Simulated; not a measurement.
# Ca: single points about a listed cell

How do energy, forces, pressure and gap of Ca change under moves of single atoms, further strains and shifts, swapped elements, other functionals? Each case is one self-consistent run.

Method: DFT PBE, scalar-relativistic, plane waves, PAW.

### Step 1. The system as given

Symmetry: P6_3/mmc, No. 194, hexagonal system. The conventional cell has a = 3.958 Å, b = 3.958 Å, c = 12.869 Å, α = 90.00°, β = 90.00°, γ = 120.00°. Ca (site symmetry -3m) has 12 Ca at 3.95 to 3.96 Å as nearest neighbours. Ca (site symmetry -6m2) is surrounded by 12 Ca at 3.95 to 3.96 Å.

Structure file:

```cif
data_structure
_symmetry_space_group_name_H-M 'P6_3/mmc'
_symmetry_Int_Tables_number 194
_cell_length_a 3.9576
_cell_length_b 3.9576
_cell_length_c 12.8694
_cell_angle_alpha 90.000
_cell_angle_beta 90.000
_cell_angle_gamma 120.000
_cell_volume 174.56
loop_
_atom_site_label
_atom_site_type_symbol
_atom_site_symmetry_multiplicity
_atom_site_Wyckoff_symbol
_atom_site_fract_x
_atom_site_fract_y
_atom_site_fract_z
_atom_site_occupancy
Ca1 Ca 2 a 0.00000 0.00000 0.00000 1
Ca2 Ca 2 c 0.33333 0.66667 0.25000 1
```

The structure comes from the Materials Project (structure only).

### Step 2. One atom moved

The change: atom 4 (Ca) moved by 0.04 Å.

The input, input.yaml:

```yaml
crystal:
  lattice:
    - [3.9575547823, 0.0, 0.0]
    - [-1.9787773911, 3.4273429783, 0.0]
    - [0.0, 0.0, 12.86942104]
  atoms:
    - { symbol: Ca, position: [0.0, 0.0, 0.0] }
    - { symbol: Ca, position: [0.33333333, 0.66666667, 0.25] }
    - { symbol: Ca, position: [0.0, 0.0, 0.5] }
    - { symbol: Ca, position: [0.6674050302, 0.3444877433, 0.7510894041] }
basis:
  ecutwfc: 420
kpoints:
  mp_grid: { grid: [12, 12, 4] }
hamiltonian:
  xc: pbe
scf:
  occupations: { method: gaussian, width: 0.1 }
output:
  forces: true
  stress: true
  eigenvalues: true
  populations: true
```

Started as:

```sh
> dft run input.yaml --threads 1 --pin off --max-ram 1331MiB --backend cpu --events-out ev --progress --plain --runs-dir out
```

Standard output, cut to the lines that bear on the results:

```text
Warning: RAYON_NUM_THREADS=1 ignored (pool sized by the plan → 1); use --threads N
[...]
Pseudopotentials: kind: paw
Pseudopotential: Ca, paw, valence charge 10, recommended cutoff 420 eV (normal), Ca.paw
Functional definition: PBE
[...]
Crystal: 4 atoms, lattice volume = 174.560 Å³
Basis set: ecut = 420 eV, 3475 PW (Γ), exchange–correlation on 54×54×180 points (8 copies of the dense FFT grid, shifted against one another)
Bands: 24, of which v1, the nominal top of the filled ones, is band 20 counted from 1 (19 counted from 0)
Symmetry: 1 space group operations
Space group: P1 (ITA 1), of the structure as read, at distance tolerance 5.6e-5 Å
k-points: 292 of 576 (time reversal used)
[...]
SCF iter   1: F=—  HF=-7267.426899 eV  |F-HF|=—  |Δ(HF+E_count)|=         —  Δρ=1.21e-3  dr2=5.00e-3  ethr=1.77e-3  ⟨swp⟩=6.7  Hψ=32367  notcnv=0
[...]
SCF iter   6: F=-7267.428396 eV  HF=-7267.428396 eV  |F-HF|=3.64e-9  |Δ(HF+E_count)|=   5.19e-8  Δρ=3.63e-6  dr2=4.29e-8  ethr=2.50e-10  ⟨swp⟩=7.9  Hψ=34818  notcnv=0
[...]
SCF converged after 6 iterations
Free energy (F): -7267.428396 eV
[...]
E sigma→0 (E₀):  -7267.414965 eV
Entropy (-TS):   -0.026863 eV (-6.716 meV/atom)
Fermi energy:    4.753630 eV
[...]
--- Forces (eV/Å), atoms counted from 1 ---
  atom   1  Ca    -0.00366972     0.00805121     0.01156879
  atom   2  Ca     0.00068981    -0.00137389     0.00104212
  atom   3  Ca    -0.00350242     0.00768617     0.01066844
  atom   4  Ca     0.00648233    -0.01436352    -0.02328029
[...]
--- Stress (GPa, compression-positive) ---
       -0.629363       0.013397      -0.000379
        0.013397      -0.576790       0.000825
       -0.000379       0.000825      -0.345612
  P = ⅓ Tr σ = -0.5173 GPa (-5.173 kbar)
--- Band table (eV; the first three rows and the last of 292) ---
  k-point 0: bands = ["-37.3862", "-37.3804", "-37.3786", "-37.3686", "-18.4245", "-18.3658", "-18.3611", "-18.3257", "-18.3240", "-18.3172", "-18.3159", "-18.3147", "-18.3137", "-18.3036", "-18.3030", "-18.3009", "0.7511", "1.7456", "1.7533", "3.7543", "4.5459", "6.1240", "6.1489", "6.9042"]
[...]
--- Löwdin populations: 4 sites ---
  site symbol       q [e]
     0     Ca      9.5130
     1     Ca      9.5034
     2     Ca      9.5129
     3     Ca      9.5033
  spilling = 0.049185 (of n_electrons = 40.000000)
```

It took 85 s on 1 thread of an Arm CPU, shared host; peak memory 1.1 GiB.

Site by site:

| atom | Löwdin electrons |
| --- | --- |
| Ca1 | 9.51 |
| Ca2 | 9.50 |
| Ca3 | 9.51 |
| Ca4 | 9.50 |

The Löwdin counts miss 1.97 of the 40 electrons, which the atomic orbitals do not span, so they are no charges.

### Step 3. Functional and cell changed: r2SCAN

Against the listed cell: strain xx, yy, zz, yz, xz, xy = +2.4, +2.4, -6.6, +0.0, +0.0, +0.0 %.

The input, input.yaml:

```yaml
crystal:
  lattice:
    - [4.052021615, 0.0, 0.0]
    - [-2.0260108074, 3.5091536552, 0.0]
    - [0.0, 0.0, 12.0183662266]
  atoms:
    - { symbol: Ca, position: [0.0, 0.0, 0.0] }
    - { symbol: Ca, position: [0.33333333, 0.66666667, 0.25] }
    - { symbol: Ca, position: [0.0, 0.0, 0.5] }
    - { symbol: Ca, position: [0.66666667, 0.33333333, 0.75] }
basis:
  ecutwfc: 500
kpoints:
  mp_grid: { grid: [12, 12, 4] }
hamiltonian:
  xc: r2scan
scf:
  occupations: { method: gaussian, width: 0.1 }
output:
  forces: true
  stress: true
  eigenvalues: true
```

Started as:

```sh
> dft run input.yaml --threads 1 --pin off --max-ram 1331MiB --backend cpu --events-out ev --progress --plain --runs-dir out
```

Standard output, cut to the lines that bear on the results:

```text
Warning: RAYON_NUM_THREADS=1 ignored (pool sized by the plan → 1); use --threads N
[...]
Pseudopotentials: kind: paw
Pseudopotential: Ca, paw, valence charge 10, recommended cutoff 500 eV (meta_gga), Ca.paw
Functional definition: r2SCAN
[...]
Crystal: 4 atoms, lattice volume = 170.891 Å³
Basis set: ecut = 500 eV, 4369 PW (Γ), exchange–correlation on 120×120×360 points (64 copies of the dense FFT grid, shifted against one another)
Bands: 24, of which v1, the nominal top of the filled ones, is band 20 counted from 1 (19 counted from 0)
Symmetry: 24 space group operations
Space group: P63/mmc (ITA 194), of the structure as read, at distance tolerance 5.5e-5 Å
k-points: 57 of 576
[...]
SCF iter   1: F=—  HF=-7286.500071 eV  |F-HF|=—  |Δ(HF+E_count)|=         —  Δρ=4.55e-3  dr2=4.06e-2  dr2_τ=4.50e-3  ethr=1.77e-3  ⟨swp⟩=7.0  Hψ=6326  notcnv=0
[...]
SCF iter   7: F=-7286.571129 eV  HF=-7286.571129 eV  |F-HF|=6.00e-9  |Δ(HF+E_count)|=   9.59e-9  Δρ=2.00e-6  dr2=5.77e-9  dr2_τ=1.31e-9  ethr=2.50e-10  ⟨swp⟩=5.6  Hψ=5934  notcnv=0
[...]
SCF converged after 7 iterations
Free energy (F): -7286.571129 eV
[...]
E sigma→0 (E₀):  -7286.557944 eV
Entropy (-TS):   -0.026370 eV (-6.593 meV/atom)
Fermi energy:    4.939305 eV
[...]
--- Forces (eV/Å), atoms counted from 1 ---
  atom   1  Ca    -0.00000000    -0.00000000    -0.00000000
  atom   2  Ca     0.00000000     0.00000000     0.00000000
  atom   3  Ca    -0.00000000     0.00000000     0.00000000
  atom   4  Ca     0.00000000    -0.00000000    -0.00000000
[...]
--- Stress (GPa, compression-positive) ---
       -0.584625       0.000000       0.000000
       -0.000000      -0.584625       0.000000
        0.000000       0.000000       2.199543
  P = ⅓ Tr σ = 0.3434 GPa (3.434 kbar)
--- Band table (eV; the first three rows and the last of 57) ---
[... band rows left out ...]
[...]
```

It took 25 s on 1 thread of an Arm CPU, shared host; peak memory 0.86 GiB.

### Step 4. A distortion of lower symmetry

Against the listed cell: strain xx, yy, zz, yz, xz, xy = +5.5, +5.5, +2.5, +0.0, +0.0, +0.0 %; atoms moved by 0.10 Å root mean square, at most 0.14 Å.

The input, input.yaml:

```yaml
crystal:
  lattice:
    - [4.1749432665, 0.0, 0.0]
    - [-2.0874716332, 3.6156069281, 0.0]
    - [0.0, 0.0, 13.1902557065]
  atoms:
    - { symbol: Ca, position: [0.0, 0.0, -0.0109889447] }
    - { symbol: Ca, position: [0.33333333, 0.66666667, 0.25] }
    - { symbol: Ca, position: [0.0, 0.0, 0.5109889447] }
    - { symbol: Ca, position: [0.66666667, 0.33333333, 0.75] }
basis:
  ecutwfc: 420
kpoints:
  mp_grid: { grid: [12, 12, 4] }
hamiltonian:
  xc: pbe
scf:
  occupations: { method: gaussian, width: 0.1 }
output:
  forces: true
  stress: true
  eigenvalues: true
```

Started as:

```sh
> dft run input.yaml --threads 1 --pin off --max-ram 1331MiB --backend cpu --events-out ev --progress --plain --runs-dir out
```

Standard output, cut to the lines that bear on the results:

```text
Warning: RAYON_NUM_THREADS=1 ignored (pool sized by the plan → 1); use --threads N
[...]
Pseudopotentials: kind: paw
Pseudopotential: Ca, paw, valence charge 10, recommended cutoff 420 eV (normal), Ca.paw
Functional definition: PBE
[...]
Crystal: 4 atoms, lattice volume = 199.106 Å³
Basis set: ecut = 420 eV, 3843 PW (Γ), exchange–correlation on 60×60×180 points (8 copies of the dense FFT grid, shifted against one another)
Bands: 24, of which v1, the nominal top of the filled ones, is band 20 counted from 1 (19 counted from 0)
Symmetry: 12 space group operations
Space group: P-6m2 (ITA 187), of the structure as read, at distance tolerance 5.8e-5 Å
k-points: 57 of 576 (time reversal used)
[...]
SCF iter   1: F=—  HF=-7267.175097 eV  |F-HF|=—  |Δ(HF+E_count)|=         —  Δρ=1.05e-3  dr2=5.99e-3  ethr=1.77e-3  ⟨swp⟩=7.3  Hψ=6676  notcnv=0
[...]
SCF iter   7: F=-7267.175810 eV  HF=-7267.175810 eV  |F-HF|=1.87e-9  |Δ(HF+E_count)|=   2.05e-9  Δρ=1.27e-6  dr2=7.58e-9  ethr=2.50e-10  ⟨swp⟩=7.9  Hψ=6238  notcnv=0
[...]
SCF converged after 7 iterations
Free energy (F): -7267.175810 eV
[...]
E sigma→0 (E₀):  -7267.161422 eV
Entropy (-TS):   -0.028776 eV (-7.194 meV/atom)
Fermi energy:    3.909333 eV
[...]
--- Forces (eV/Å), atoms counted from 1 ---
  atom   1  Ca     0.00000000     0.00000000     0.18743986
  atom   2  Ca    -0.00000000     0.00000000     0.00000000
  atom   3  Ca     0.00000000     0.00000000    -0.18743986
  atom   4  Ca     0.00000000     0.00000000     0.00000000
[...]
--- Stress (GPa, compression-positive) ---
       -2.314504       0.000000      -0.000000
        0.000000      -2.314504       0.000000
       -0.000000       0.000000      -1.507737
  P = ⅓ Tr σ = -2.0456 GPa (-20.456 kbar)
--- Band table (eV; the first three rows and the last of 57) ---
[... band rows left out ...]
[...]
```

It took 16 s on 1 thread of an Arm CPU, shared host; peak memory 0.54 GiB.

### Step 5. Functional and cell changed: LDA

The change: strain xx, yy, zz, yz, xz, xy = -0.5, -0.5, -0.5, +0.0, +0.0, +0.0 %.

The input, input.yaml:

```yaml
crystal:
  lattice:
    - [3.9385585193, 0.0, 0.0]
    - [-1.9692792596, 3.410891732, 0.0]
    - [0.0, 0.0, 12.807647819]
  atoms:
    - { symbol: Ca, position: [0.0, 0.0, 0.0] }
    - { symbol: Ca, position: [0.33333333, 0.66666667, 0.25] }
    - { symbol: Ca, position: [0.0, 0.0, 0.5] }
    - { symbol: Ca, position: [0.66666667, 0.33333333, 0.75] }
basis:
  ecutwfc: 420
kpoints:
  mp_grid: { grid: [12, 12, 4] }
hamiltonian:
  xc: lda
scf:
  occupations: { method: gaussian, width: 0.1 }
output:
  forces: true
  stress: true
  eigenvalues: true
```

Started as:

```sh
> dft run input.yaml --threads 1 --pin off --max-ram 1331MiB --backend cpu --events-out ev --progress --plain --runs-dir out
```

Standard output, cut to the lines that bear on the results:

```text
Warning: RAYON_NUM_THREADS=1 ignored (pool sized by the plan → 1); use --threads N
[...]
Pseudopotentials: kind: paw
Pseudopotential: Ca, paw, valence charge 10, recommended cutoff 420 eV (normal), Ca.paw
Functional definition: SPW92
[...]
Crystal: 4 atoms, lattice volume = 172.058 Å³
Basis set: ecut = 420 eV, 3379 PW (Γ)
Bands: 24, of which v1, the nominal top of the filled ones, is band 20 counted from 1 (19 counted from 0)
Symmetry: 24 space group operations
Space group: P63/mmc (ITA 194), of the structure as read, at distance tolerance 5.6e-5 Å
k-points: 57 of 576
[...]
SCF iter   1: F=—  HF=-7090.286700 eV  |F-HF|=—  |Δ(HF+E_count)|=         —  Δρ=3.65e-3  dr2=1.26e-2  ethr=1.77e-3  ⟨swp⟩=6.8  Hψ=6415  notcnv=0
[...]
SCF iter   6: F=-7090.287724 eV  HF=-7090.287724 eV  |F-HF|=1.72e-8  |Δ(HF+E_count)|=   3.42e-8  Δρ=5.07e-6  dr2=4.59e-8  ethr=2.50e-10  ⟨swp⟩=8.2  Hψ=7263  notcnv=0
[...]
SCF converged after 6 iterations
Free energy (F): -7090.287724 eV
[...]
E sigma→0 (E₀):  -7090.274772 eV
Entropy (-TS):   -0.025904 eV (-6.476 meV/atom)
Fermi energy:    4.646970 eV
[...]
--- Forces (eV/Å), atoms counted from 1 ---
  atom   1  Ca     0.00000000     0.00000000     0.00000000
  atom   2  Ca    -0.00000000     0.00000000     0.00000000
  atom   3  Ca     0.00000000    -0.00000000     0.00000000
  atom   4  Ca     0.00000000    -0.00000000     0.00000000
[...]
--- Stress (GPa, compression-positive) ---
       -2.009057      -0.000000       0.000000
       -0.000000      -2.009057       0.000000
        0.000000       0.000000      -1.746962
  P = ⅓ Tr σ = -1.9217 GPa (-19.217 kbar)
--- Band table (eV; the first three rows and the last of 57) ---
  k-point 0: bands = ["-37.0902", "-37.0857", "-37.0802", "-37.0757", "-18.3793", "-18.3154", "-18.3095", "-18.2681", "-18.2681", "-18.2607", "-18.2607", "-18.2558", "-18.2558", "-18.2484", "-18.2484", "-18.2444", "0.6190", "1.6311", "1.6312", "3.5906", "4.5070", "5.9545", "5.9724", "6.7009"]
[...]
```

It took 9.7 s on 1 thread of an Arm CPU, shared host; peak memory 0.5 GiB.

### Step 6. One element swapped, cell strained: Ca → Ba, first probe

The change: Ba takes all sites of Ca, and lengths are scaled by 1.133 as a first guess of the size; strain xx, yy, zz, yz, xz, xy = +4.0, +4.0, +4.0, +0.0, +0.0, +0.0 %.

The input, input.yaml:

```yaml
crystal:
  lattice:
    - [4.6611060256, 0.0, 0.0]
    - [-2.3305530127, 4.0366362279, 0.0]
    - [0.0, 0.0, 15.1572724208]
  atoms:
    - { symbol: Ba, position: [0.0, 0.0, 0.0] }
    - { symbol: Ba, position: [0.33333333, 0.66666667, 0.25] }
    - { symbol: Ba, position: [0.0, 0.0, 0.5] }
    - { symbol: Ba, position: [0.66666667, 0.33333333, 0.75] }
basis:
  ecutwfc: 420
kpoints:
  mp_grid: { grid: [6, 6, 2] }
hamiltonian:
  xc: pbe
scf:
  occupations: { method: gaussian, width: 0.1 }
output:
  forces: true
  stress: true
  eigenvalues: true
```

Started as:

```sh
> dft run input.yaml --threads 1 --pin off --max-ram 1331MiB --backend cpu --events-out ev --progress --plain --runs-dir out
```

Standard output, cut to the lines that bear on the results:

```text
[...]
SCF converged after 7 iterations
Free energy (F): -23798.006499 eV
[...]
E sigma→0 (E₀):  -23797.978153 eV
Entropy (-TS):   -0.056693 eV (-14.173 meV/atom)
Fermi energy:    5.049152 eV
[...]
--- Forces (eV/Å), atoms counted from 1 ---
  atom   1  Ba     0.00000000     0.00000000    -0.00000000
  atom   2  Ba    -0.00000000     0.00000000     0.00000000
  atom   3  Ba     0.00000000     0.00000000     0.00000000
  atom   4  Ba     0.00000000     0.00000000     0.00000000
[...]
--- Stress (GPa, compression-positive) ---
       -0.755315       0.000000       0.000000
       -0.000000      -0.755315       0.000000
        0.000000       0.000000      -0.756101
  P = ⅓ Tr σ = -0.7556 GPa (-7.556 kbar)
--- Band table (eV; the first three rows and the last of 14) ---
  k-point 0: bands = ["-24.1089", "-24.1007", "-24.0927", "-24.0844", "-9.4259", "-9.2803", "-9.2724", "-9.1611", "-9.1611", "-9.1434", "-9.1434", "-9.1361", "-9.1361", "-9.1187", "-9.1182", "-9.1182", "2.2877", "3.1461", "3.1483", "4.0923", "5.7498", "5.8959", "5.9286", "6.5295", [...]
[...]
```

It took 7.8 s on 1 thread of an Arm CPU, shared host; peak memory 0.53 GiB.

### Step 7. One element swapped, cell strained: Ca → Ba

Edit input.yaml of step 6 so:

```diff
@@ -13,3 +13,3 @@
 kpoints:
-  mp_grid: { grid: [6, 6, 2] }
+  mp_grid: { grid: [12, 12, 4] }
 hamiltonian:
```

Started as:

```sh
> dft run input.yaml --threads 1 --pin off --max-ram 1331MiB --backend cpu --events-out ev --progress --plain --runs-dir out
```

Standard output, cut to the lines that bear on the results:

```text
Warning: RAYON_NUM_THREADS=1 ignored (pool sized by the plan → 1); use --threads N
[...]
Pseudopotentials: kind: paw
Pseudopotential: Ba, paw, valence charge 10, recommended cutoff 420 eV (normal), Ba.paw
Functional definition: PBE
[...]
Crystal: 4 atoms, lattice volume = 285.187 Å³
Basis set: ecut = 420 eV, 5589 PW (Γ), exchange–correlation on 64×64×216 points (8 copies of the dense FFT grid, shifted against one another)
Bands: 24, of which v1, the nominal top of the filled ones, is band 20 counted from 1 (19 counted from 0)
Symmetry: 24 space group operations
Space group: P63/mmc (ITA 194), of the structure as read, at distance tolerance 6.6e-5 Å
k-points: 57 of 576
[...]
SCF iter   1: F=—  HF=-23798.034168 eV  |F-HF|=—  |Δ(HF+E_count)|=         —  Δρ=1.35e-3  dr2=1.08e-2  ethr=1.77e-3  ⟨swp⟩=8.7  Hψ=16087  notcnv=0
[...]
SCF iter   6: F=-23798.034288 eV  HF=-23798.034288 eV  |F-HF|=1.46e-8  |Δ(HF+E_count)|=   3.62e-7  Δρ=4.10e-6  dr2=9.13e-8  ethr=2.50e-10  ⟨swp⟩=8.9  Hψ=9254  notcnv=0
[...]
SCF converged after 6 iterations
Free energy (F): -23798.034288 eV
[...]
E sigma→0 (E₀):  -23798.016567 eV
Entropy (-TS):   -0.035442 eV (-8.861 meV/atom)
Fermi energy:    5.029121 eV
[...]
--- Forces (eV/Å), atoms counted from 1 ---
  atom   1  Ba     0.00000000    -0.00000000    -0.00000000
  atom   2  Ba    -0.00000000    -0.00000000     0.00000000
  atom   3  Ba     0.00000000    -0.00000000     0.00000000
  atom   4  Ba     0.00000000     0.00000000     0.00000000
[...]
--- Stress (GPa, compression-positive) ---
       -0.787646      -0.000000       0.000000
       -0.000000      -0.787646       0.000000
        0.000000       0.000000      -0.704388
  P = ⅓ Tr σ = -0.7599 GPa (-7.599 kbar)
--- Band table (eV; the first three rows and the last of 57) ---
  k-point 0: bands = ["-24.1167", "-24.1055", "-24.1047", "-24.0935", "-9.4314", "-9.2828", "-9.2811", "-9.1694", "-9.1694", "-9.1496", "-9.1496", "-9.1471", "-9.1471", "-9.1271", "-9.1271", "-9.1245", "2.2872", "3.1443", "3.1483", "4.0901", "5.7504", "5.8960", "5.9260", "6.5266", [...]
[...]
```

Wall time 28 s (1 thread of an Arm CPU, shared host); peak memory 0.7 GiB.

### Step 8. All points side by side

| step | case | energy (meV/atom) | pressure (GPa) | largest force (eV/Å) | gap on the mesh (eV) |
| --- | --- | --- | --- | --- | --- |
| 2 | one atom moved | +0.0 | -0.5 | 0.03 | 0.00 |
| 3 | functional and cell changed: r2SCAN | n/a | 0.3 | 0.00 | 0.00 |
| 4 | a distortion of lower symmetry | +63.4 | -2.0 | 0.19 | 0.00 |
| 5 | functional and cell changed: LDA | n/a | -1.9 | 0.00 | 0.00 |
| 7 | one element swapped, cell strained: Ca → Ba | n/a | -0.8 | 0.00 | 0.00 |

Energies are counted from step 2, with the smearing taken to zero. Other atoms or functionals have another zero of energy (n/a). A gap of 0.00 means none on the mesh at this level.

In words: Among the distorted cells of the listed formula and level the largest force, 0.19 eV/Å, comes in step 4, shared by 2 atoms. The distorted cells of the listed formula and level show no gap on the mesh.
